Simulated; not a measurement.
# Rb: a line through an energy map

Aim: follow the energy of Rb (R-3m, No. 166; 3 atoms in the cell) along one coordinate, volume per atom, with the other held at c/a of the conventional cell = 6.86.

Method: DFT PBE+D3(BJ), scalar-relativistic, plane waves, PAW.

3 further runs of the same task are left out: 3 set aside as unsound or not needed.

**1. The system as given**

The structure is trigonal, space group R-3m (No. 166). The conventional cell has a = 4.966 Å, b = 4.966 Å, c = 36.188 Å, α = 90.00°, β = 90.00°, γ = 120.00°.

Structure file:

```xyz
3
Lattice="2.4831 1.4336 12.0627 -2.4831 1.4336 12.0627 0.0000 -2.8672 12.0627" Properties=species:S:1:pos:R:3 pbc="T T T"
Rb    0.0000    0.0000    0.0000
Rb    0.0000    0.0000   28.1471
Rb    0.0000    0.0000    8.0411
```

It goes back to an entry of the Materials Project, which need not be the stable form.

It is the result of an earlier relaxation at this level (volume 85.88 Å³/atom; gap on the mesh: none (metal)).

**2. Plan of the line**

The energy is mapped over volume and the cell's shape.

- volume per atom: 5 values from 75.6 to 96.2 Å³
- c/a of the conventional cell: 5 values from 6.46 to 8.22

Nothing else is relaxed (fractional coordinates fixed). Energies count from the relaxed crystal. Points are written as (first, second).

**3. Point (75.6 Å³, 6.86)**

Input file input.yaml:

```yaml
crystal:
  lattice:
    - [2.4277985584, 1.4016901512, 11.1041031932]
    - [-2.4277985584, 1.4016901512, 11.1041031932]
    - [0.0, -2.8033803024, 11.1041031932]
  atoms:
    - { symbol: Rb, position: [0.0, 0.0, 0.0] }
    - { symbol: Rb, position: [0.7777983933, 0.7777983933, 0.7777983933] }
    - { symbol: Rb, position: [0.2222016067, 0.2222016067, 0.2222016067] }
basis:
  ecutwfc: 420
kpoints:
  mp_grid: { grid: [12, 12, 12] }
hamiltonian:
  xc: pbe
  dispersion: d3bj
scf:
  occupations: { method: gaussian, width: 0.15 }
output:
  forces: true
  stress: true
  eigenvalues: true
  write_density: true
  write_potential: true
  elf: true
  volumetric_format: npy
```

The run is started by

```console
dft run input.yaml --threads 1 --pin off --max-ram 2048MiB --backend cpu --events-out ev --progress --plain --runs-dir out
```

What it wrote:

```text
Warning: RAYON_NUM_THREADS=1 ignored (pool sized by the plan → 1); use --threads N
basis.fft_grid_basis auto: the FFT boxes are laid along the combinations [[1, -1, 0], [0, 1, 0], [0, -1, 1]] of the cell's own vectors, 4.856, 11.453 and 4.856 Å long. The dense box has 36×80×36 points. Along the cell's own vectors, as sized, it would have 80×80×80, 4.94 times as many. Of the 12 symmetry operations that the crystal satisfies within crystal.symmetry.tolerance (time reversal apart; of a slab, those that keep its plane) the dense box along the cell's own vectors carries 12, and the one as laid loses 8 of those. basis.fft_grid_basis: typed keeps the cell's own vectors: state it where this run's energies or levels are differenced outside the engine with another run's, or held beside a run that keeps those vectors. Those combinations have planes normal to reciprocal vector 3, as the cell's own vectors have. Each planar average written beside output.write_density, output.write_potential has a row for each plane of the box: 36. The volumetric files lie along those combinations, not along the cell's own vectors: a cube or XSF file states them, and fields.json those of NumPy files.
Engine: dft, aarch64-unknown-linux-gnu
Pseudopotentials: kind: paw
Pseudopotential: Rb, paw, valence charge 9, recommended cutoff 420 eV (normal), Rb.paw
Functional definition: PBE
  parameter kappa = 0.804
  parameter beta = 0.06672455060314922
  exchange = pbe_x(kappa = kappa, mu = beta*pi^2/3)
  correlation = pbe_c(beta = beta)
Crystal: 3 atoms, lattice volume = 226.725 Å³
Basis set: ecut = 420 eV, 4405 PW (Γ), FFT grids on a1−a2, a2, −a2+a3, exchange–correlation on 72×160×72 points (8 copies of the dense FFT grid, shifted against one another)
Bands: 18, of which v1, the nominal top of the filled ones, is band 14 counted from 1 (13 counted from 0)
Symmetry: 12 space group operations
Space group: R-3m (ITA 166), of the structure as read, at distance tolerance 6.1e-5 Å
k-points: 189 of 1728
Non-local potential: Rb, projectors of the file, l = 0: 3, l = 1: 2, l = 2: 2
PAW form: soft (Blöchl's): semilocal exchange-correlation on the pseudo side does not see the compensation charge
PAW one-centre angular grid: Rb, 110 points (default); XC on 64 Gauss nodes
Initial density: superposition of atomic densities (neutral atoms: chi_scale 0, normalization atom), corrected by the library's trained network
Initial wavefunctions: pseudopotential atomic-orbital guess
Functional: x = pbe(κ = 0.804, μ = 0.2195149727645171), c = pbe(β = 0.06672455060314922)
SCF iter   1: F=—  HF=-9802.323991 eV  |F-HF|=—  |Δ(HF+E_count)|=         —  Δρ=2.78e-4  dr2=3.26e-4  ethr=1.77e-3  ⟨swp⟩=7.5  Hψ=17966  notcnv=0
preconditioner: auto → Kerker (q_TF=auto, 1.914 Å⁻¹)  [metal: Δε(μ)=0.003 eV  Ē_g=2.068 eV  σ=0.150 eV  W_gap=0.01  n_scr=30 (ndim 8)  ℏωp=4.3 eV  f_vac=0.000  D(μ)=2.38/eV (n_scr^D=4)]
SCF iter   2: F=—  HF=-9802.325047 eV  |F-HF|=—  |Δ(HF+E_count)|=   1.06e-3  Δρ=2.18e-4  dr2=1.72e-4  ethr=1.21e-6  ⟨swp⟩=3.3  Hψ=9476  notcnv=0
SCF iter   3: F=—  HF=-9802.325180 eV  |F-HF|=—  |Δ(HF+E_count)|=   1.33e-4  Δρ=7.72e-5  dr2=2.79e-5  ethr=6.37e-7  ⟨swp⟩=2.9  Hψ=6164  notcnv=0
SCF iter   4: F=—  HF=-9802.325082 eV  |F-HF|=—  |Δ(HF+E_count)|=   9.82e-5  Δρ=4.72e-5  dr2=6.75e-6  ethr=1.04e-7  ⟨swp⟩=1.9  Hψ=3719  notcnv=0
SCF iter   5: F=—  HF=-9802.325084 eV  |F-HF|=—  |Δ(HF+E_count)|=   1.85e-6  Δρ=8.82e-6  dr2=2.48e-7  ethr=2.50e-8  ⟨swp⟩=1.9  Hψ=3751  notcnv=0
SCF iter   6: F=-9802.325084 eV  HF=-9802.325084 eV  |F-HF|=7.72e-9  |Δ(HF+E_count)|=   2.49e-7  Δρ=1.97e-6  dr2=2.18e-8  ethr=3.70e-10  ⟨swp⟩=11.4  Hψ=27060  notcnv=0
SCF 1 converged in 6 iterations: F = -9802.325084 eV  dr2 = 2.18e-8
SCF converged after 6 iterations
Free energy (F): -9802.325084 eV
Harris-Foulkes:  -9802.325084 eV  (|F-HF|=7.72e-9)
Internal energy: -9802.298267 eV  (E = F + TS)
E sigma→0 (E₀):  -9802.311676 eV
Entropy (-TS):   -0.026817 eV (-8.939 meV/atom)
Fermi energy:    2.808159 eV
--- Per-component energies (eV) ---
  E_band       = -332.213679
  E_kinetic    = 573.597880
  E_local      = -2009.861946  (includes V_loc(G=0)·N_el)
  E_nonlocal   = 521.379336
  E_hartree    = 550.149999
  E_xc         = -388.613265
  E_vxc        = -406.612612  (∫ρ·V_xc dr)
  E_paw        = -7854.162072  (= ΣΔE_a)
  E_vpaw       = -111.016532  (= ΣTr[D̂ρ^β])
  E_aug_tail   = -0.000003  (compensation charges beyond the density's cutoff)
  E_ewald      = -1194.424390
  E_disp       = -0.363806  (pairwise vdW)
  E_smearing   = -0.026817  (= −TS)
  E_closure    = -0.000000  (closes the sum)
  Σ components = -9802.325084   (vs F -9802.325084, Δ=0.00e0)
--- Forces (eV/Å), atoms counted from 1 ---
  atom   1  Rb     0.00000000     0.00000000     0.00000000
  atom   2  Rb     0.00000000    -0.00000000    -0.00083876
  atom   3  Rb    -0.00000000     0.00000000     0.00083876
  max |Σ_I F_I| component: 2.17e-19 eV/Å
--- Stress (GPa, compression-positive) ---
        0.398735      -0.000000      -0.000000
       -0.000000       0.398735       0.000000
       -0.000000       0.000000       0.733779
  P = ⅓ Tr σ = 0.5104 GPa (5.104 kbar)
--- Band table (eV; the first three rows and the last of 189) ---
  k-point 0: bands = ["-26.0258", "-26.0167", "-26.0162", "-10.1913", "-10.1912", "-10.0719", "-10.0719", "-10.0713", "-10.0713", "-10.0462", "-10.0462", "-10.0351", "0.5727", "2.0181", "2.0184", "4.8110", "4.8254", "6.1882"]
  k-point 1: bands = ["-26.0253", "-26.0166", "-26.0159", "-10.1949", "-10.1857", "-10.0797", "-10.0746", "-10.0743", "-10.0730", "-10.0543", "-10.0471", "-10.0373", "0.6524", "2.0172", "2.1554", "4.7527", "4.8840", "5.9688"]
  k-point 2: bands = ["-26.0239", "-26.0163", "-26.0151", "-10.1955", "-10.1819", "-10.0977", "-10.0843", "-10.0811", "-10.0783", "-10.0757", "-10.0495", "-10.0433", "0.8860", "2.1454", "2.4198", "4.6953", "4.9168", "5.4625"]
  k-point 188: bands = ["-26.0229", "-26.0225", "-26.0133", "-10.2409", "-10.0886", "-10.0883", "-10.0800", "-10.0800", "-10.0550", "-10.0550", "-10.0544", "-10.0544", "0.9711", "0.9711", "3.0435", "3.8526", "6.0592", "6.1004"]
```

Wall time 36 s (1 thread of Arm Neoverse V2, shared host); peak memory 0.8 GiB.

Axes a, b and c in the maps are those of this run's conventional cell (a, b, c = 4.856, 4.856, 33.312 Å).

Density in a lattice plane of the grid's cell (edges 4.86 and 33.31 Å, at 0.000 of the third edge), which holds Rb.

Values in e/Å³, 12 rows by 6 columns:
```
0.02 0.02 0.02 0.04 0.02 0.02
0.03 0.02 0.02 0.02 0.02 0.02
0.85 0.22 0.02 0.02 0.02 0.22
0.02 0.02 0.04 0.10 0.04 0.02
0.02 0.02 0.02 0.04 0.02 0.02
0.01 0.02 0.02 0.02 0.02 0.02
0.02 0.02 0.02 0.04 0.02 0.02
0.02 0.02 0.04 0.10 0.04 0.02
0.85 0.22 0.02 0.02 0.02 0.22
0.03 0.02 0.02 0.02 0.02 0.02
0.02 0.02 0.02 0.04 0.02 0.02
0.88 1.22 0.04 0.02 0.04 1.22
```
Columns run along the first of these edges and rows up along the second, over one cell in 6 and 12 even steps from the bottom left corner. Atoms in the plane (fractional): Rb at (0.00, 0.00), Rb at (0.00, 0.78), Rb at (0.00, 0.22).

ELF in the same plane.

Values, 12 rows by 6 columns:
```
0.47 0.24 0.05 0.06 0.05 0.24
0.06 0.08 0.21 0.21 0.21 0.08
0.85 0.58 0.05 0.32 0.05 0.58
0.40 0.11 0.08 0.29 0.08 0.11
0.42 0.20 0.05 0.06 0.05 0.20
0.47 0.41 0.22 0.13 0.22 0.41
0.42 0.20 0.05 0.06 0.05 0.20
0.40 0.11 0.08 0.29 0.08 0.11
0.85 0.58 0.05 0.32 0.05 0.58
0.06 0.08 0.21 0.21 0.21 0.08
0.47 0.24 0.05 0.06 0.05 0.24
0.01 0.87 0.08 0.19 0.08 0.87
```
Columns run along the first of these edges and rows up along the second, over one cell in 6 and 12 even steps from the bottom left corner. Atoms in the plane (fractional): Rb at (0.00, 0.00), Rb at (0.00, 0.78), Rb at (0.00, 0.22).

Both are smooth fields of the valence electrons: close to the nuclei they are not physical.

That is 18.2 meV/atom from the zero.

**4. Point (80.7 Å³, 6.86)**

Changes to input.yaml since step 3:

```diff
@@ -2,5 +2,5 @@
   lattice:
-    - [2.4277985584, 1.4016901512, 11.1041031932]
-    - [-2.4277985584, 1.4016901512, 11.1041031932]
-    - [0.0, -2.8033803024, 11.1041031932]
+    - [2.4817688449, 1.4328499107, 11.3509488916]
+    - [-2.4817688449, 1.4328499107, 11.3509488916]
+    - [0.0, -2.8656998213, 11.3509488916]
   atoms:
@@ -22,5 +22 @@
   eigenvalues: true
-  write_density: true
-  write_potential: true
-  elf: true
-  volumetric_format: npy
```

The run is started by

```console
dft run input.yaml --threads 1 --pin off --max-ram 2048MiB --backend cpu --events-out ev --progress --plain --runs-dir out
```

What it wrote:

```text
Warning: RAYON_NUM_THREADS=1 ignored (pool sized by the plan → 1); use --threads N
basis.fft_grid_basis auto: the FFT boxes are laid along the combinations [[1, 0, -1], [0, 1, -1], [0, 0, 1]] of the cell's own vectors, 4.964, 4.964 and 11.707 Å long. The dense box has 36×36×80 points. Along the cell's own vectors, as sized, it would have 80×80×80, 4.94 times as many. Of the 12 symmetry operations that the crystal satisfies within crystal.symmetry.tolerance (time reversal apart; of a slab, those that keep its plane) the dense box along the cell's own vectors carries 12, and the one as laid loses 8 of those. basis.fft_grid_basis: typed keeps the cell's own vectors: state it where this run's energies or levels are differenced outside the engine with another run's, or held beside a run that keeps those vectors.
[... 8 set-up lines as earlier in the session ...]
Crystal: 3 atoms, lattice volume = 242.184 Å³
Basis set: ecut = 420 eV, 4747 PW (Γ), FFT grids on a1−a3, a2−a3, a3, exchange–correlation on 72×72×160 points (8 copies of the dense FFT grid, shifted against one another)
Bands: 18, of which v1, the nominal top of the filled ones, is band 14 counted from 1 (13 counted from 0)
[... 1 set-up line as earlier in the session ...]
Space group: R-3m (ITA 166), of the structure as read, at distance tolerance 6.2e-5 Å
k-points: 189 of 1728
[... 6 set-up lines as earlier in the session ...]
SCF iter   1: F=—  HF=-9802.358844 eV  |F-HF|=—  |Δ(HF+E_count)|=         —  Δρ=1.85e-4  dr2=2.41e-4  ethr=1.77e-3  ⟨swp⟩=7.6  Hψ=18146  notcnv=0
preconditioner: auto → Kerker (q_TF=auto, 1.893 Å⁻¹)  [metal: Δε(μ)=0.019 eV  Ē_g=2.031 eV  σ=0.150 eV  W_gap=0.07  n_scr=30 (ndim 8)  ℏωp=4.1 eV  f_vac=0.000  D(μ)=2.42/eV (n_scr^D=4)]
SCF iter   2: F=—  HF=-9802.359842 eV  |F-HF|=—  |Δ(HF+E_count)|=   9.99e-4  Δρ=1.41e-4  dr2=7.84e-5  ethr=8.91e-7  ⟨swp⟩=3.3  Hψ=9646  notcnv=0
SCF iter   3: F=—  HF=-9802.359836 eV  |F-HF|=—  |Δ(HF+E_count)|=   6.29e-6  Δρ=4.23e-5  dr2=1.75e-5  ethr=2.90e-7  ⟨swp⟩=2.8  Hψ=5952  notcnv=0
SCF iter   4: F=—  HF=-9802.359839 eV  |F-HF|=—  |Δ(HF+E_count)|=   3.12e-6  Δρ=3.35e-5  dr2=4.49e-6  ethr=6.47e-8  ⟨swp⟩=1.9  Hψ=3725  notcnv=0
SCF iter   5: F=—  HF=-9802.359839 eV  |F-HF|=—  |Δ(HF+E_count)|=   3.15e-7  Δρ=7.12e-6  dr2=2.68e-7  ethr=1.66e-8  ⟨swp⟩=1.7  Hψ=3569  notcnv=0
SCF iter   6: F=-9802.359839 eV  HF=-9802.359839 eV  |F-HF|=1.08e-9  |Δ(HF+E_count)|=   5.58e-9  Δρ=2.02e-6  dr2=1.94e-8  ethr=3.70e-10  ⟨swp⟩=7.1  Hψ=16692  notcnv=0
SCF 1 converged in 6 iterations: F = -9802.359839 eV  dr2 = 1.94e-8
SCF converged after 6 iterations
Free energy (F): -9802.359839 eV
Harris-Foulkes:  -9802.359839 eV  (|F-HF|=1.08e-9)
Internal energy: -9802.332600 eV  (E = F + TS)
E sigma→0 (E₀):  -9802.346219 eV
Entropy (-TS):   -0.027239 eV (-9.080 meV/atom)
Fermi energy:    2.482118 eV
--- Per-component energies (eV) ---
  E_band       = -341.325525
  E_kinetic    = 573.076849
  E_local      = -2052.306766  (includes V_loc(G=0)·N_el)
  E_nonlocal   = 521.147757
  E_hartree    = 566.960687
  E_xc         = -388.295844
  E_vxc        = -406.185402  (∫ρ·V_xc dr)
  E_paw        = -7854.124262  (= ΣΔE_a)
  E_vpaw       = -110.981204  (= ΣTr[D̂ρ^β])
  E_aug_tail   = -0.000003  (compensation charges beyond the density's cutoff)
  E_ewald      = -1168.449599
  E_disp       = -0.341419  (pairwise vdW)
  E_smearing   = -0.027239  (= −TS)
  E_closure    = -0.000000  (closes the sum)
  Σ components = -9802.359839   (vs F -9802.359839, Δ=0.00e0)
--- Forces (eV/Å), atoms counted from 1 ---
  atom   1  Rb     0.00000000     0.00000000     0.00000000
  atom   2  Rb    -0.00000000    -0.00000000    -0.00048967
  atom   3  Rb     0.00000000     0.00000000     0.00048967
  max |Σ_I F_I| component: 2.89e-19 eV/Å
--- Stress (GPa, compression-positive) ---
        0.125287       0.000000       0.000000
        0.000000       0.125287       0.000000
        0.000000       0.000000       0.420408
  P = ⅓ Tr σ = 0.2237 GPa (2.237 kbar)
--- Band table (eV; the first three rows and the last of 189) ---
  k-point 0: bands = ["-26.3696", "-26.3629", "-26.3625", "-10.5179", "-10.5177", "-10.4219", "-10.4219", "-10.4213", "-10.4213", "-10.4008", "-10.4008", "-10.3921", "0.3415", "1.7158", "1.7163", "4.4562", "4.4693", "5.8295"]
  k-point 1: bands = ["-26.3692", "-26.3628", "-26.3622", "-10.5208", "-10.5133", "-10.4281", "-10.4240", "-10.4237", "-10.4227", "-10.4073", "-10.4015", "-10.3939", "0.4162", "1.7138", "1.8474", "4.4010", "4.5338", "5.6135"]
  k-point 2: bands = ["-26.3682", "-26.3626", "-26.3617", "-10.5213", "-10.5103", "-10.4423", "-10.4315", "-10.4292", "-10.4269", "-10.4243", "-10.4035", "-10.3987", "0.6359", "1.8354", "2.1004", "4.3542", "4.5811", "5.1133"]
  k-point 188: bands = ["-26.3675", "-26.3671", "-26.3604", "-10.5580", "-10.4349", "-10.4348", "-10.4285", "-10.4285", "-10.4081", "-10.4081", "-10.4075", "-10.4075", "0.7163", "0.7164", "2.7461", "3.4558", "5.6943", "5.7331"]
```

It took 25 s on 1 thread of Arm Neoverse V2, shared host; peak memory 0.84 GiB.

On the map this point reads 6.6 meV/atom.

**5. A further run, with the input changed**

Changes to input.yaml since step 4:

```diff
@@ -17,6 +17,6 @@
 scf:
-  occupations: { method: gaussian, width: 0.15 }
+  max_iter: 60
 output:
   forces: true
+  eigenvalues: true
   stress: true
-  eigenvalues: true
```

The run is started by

```console
dft run input.yaml --threads 1 --pin off --max-ram 2048MiB --backend cpu --events-out ev --progress --plain --runs-dir out
```

What it wrote:

```text
Error: YAML parse error: `scf.occupations.method` is required: fixed only where the cell keeps a band gap throughout the run, explicit beside scf.occupations.values (under evaluate: without them), else a smearing such as fermi_dirac (scf.occupations.width is optional; its entry in the input reference gives the default)
```

It took 0.02 s on 1 thread of Arm Neoverse V2, shared host; peak memory 0.022 GiB.

**6. Why it ended so**

The run ended at the input check. It says: «`scf.occupations.method` is required: fixed only where the cell keeps a band gap throughout the run, explicit beside scf.occupations.values (under evaluate: without them) ...»

The suspect setting: scf.occupations.method is missing; scf.occupations.width is missing. A required setting is missing, and the program won't guess it.

Fix: set scf.occupations.method to gaussian and scf.occupations.width to 0.15.

(Continued in part 2 of 2.)
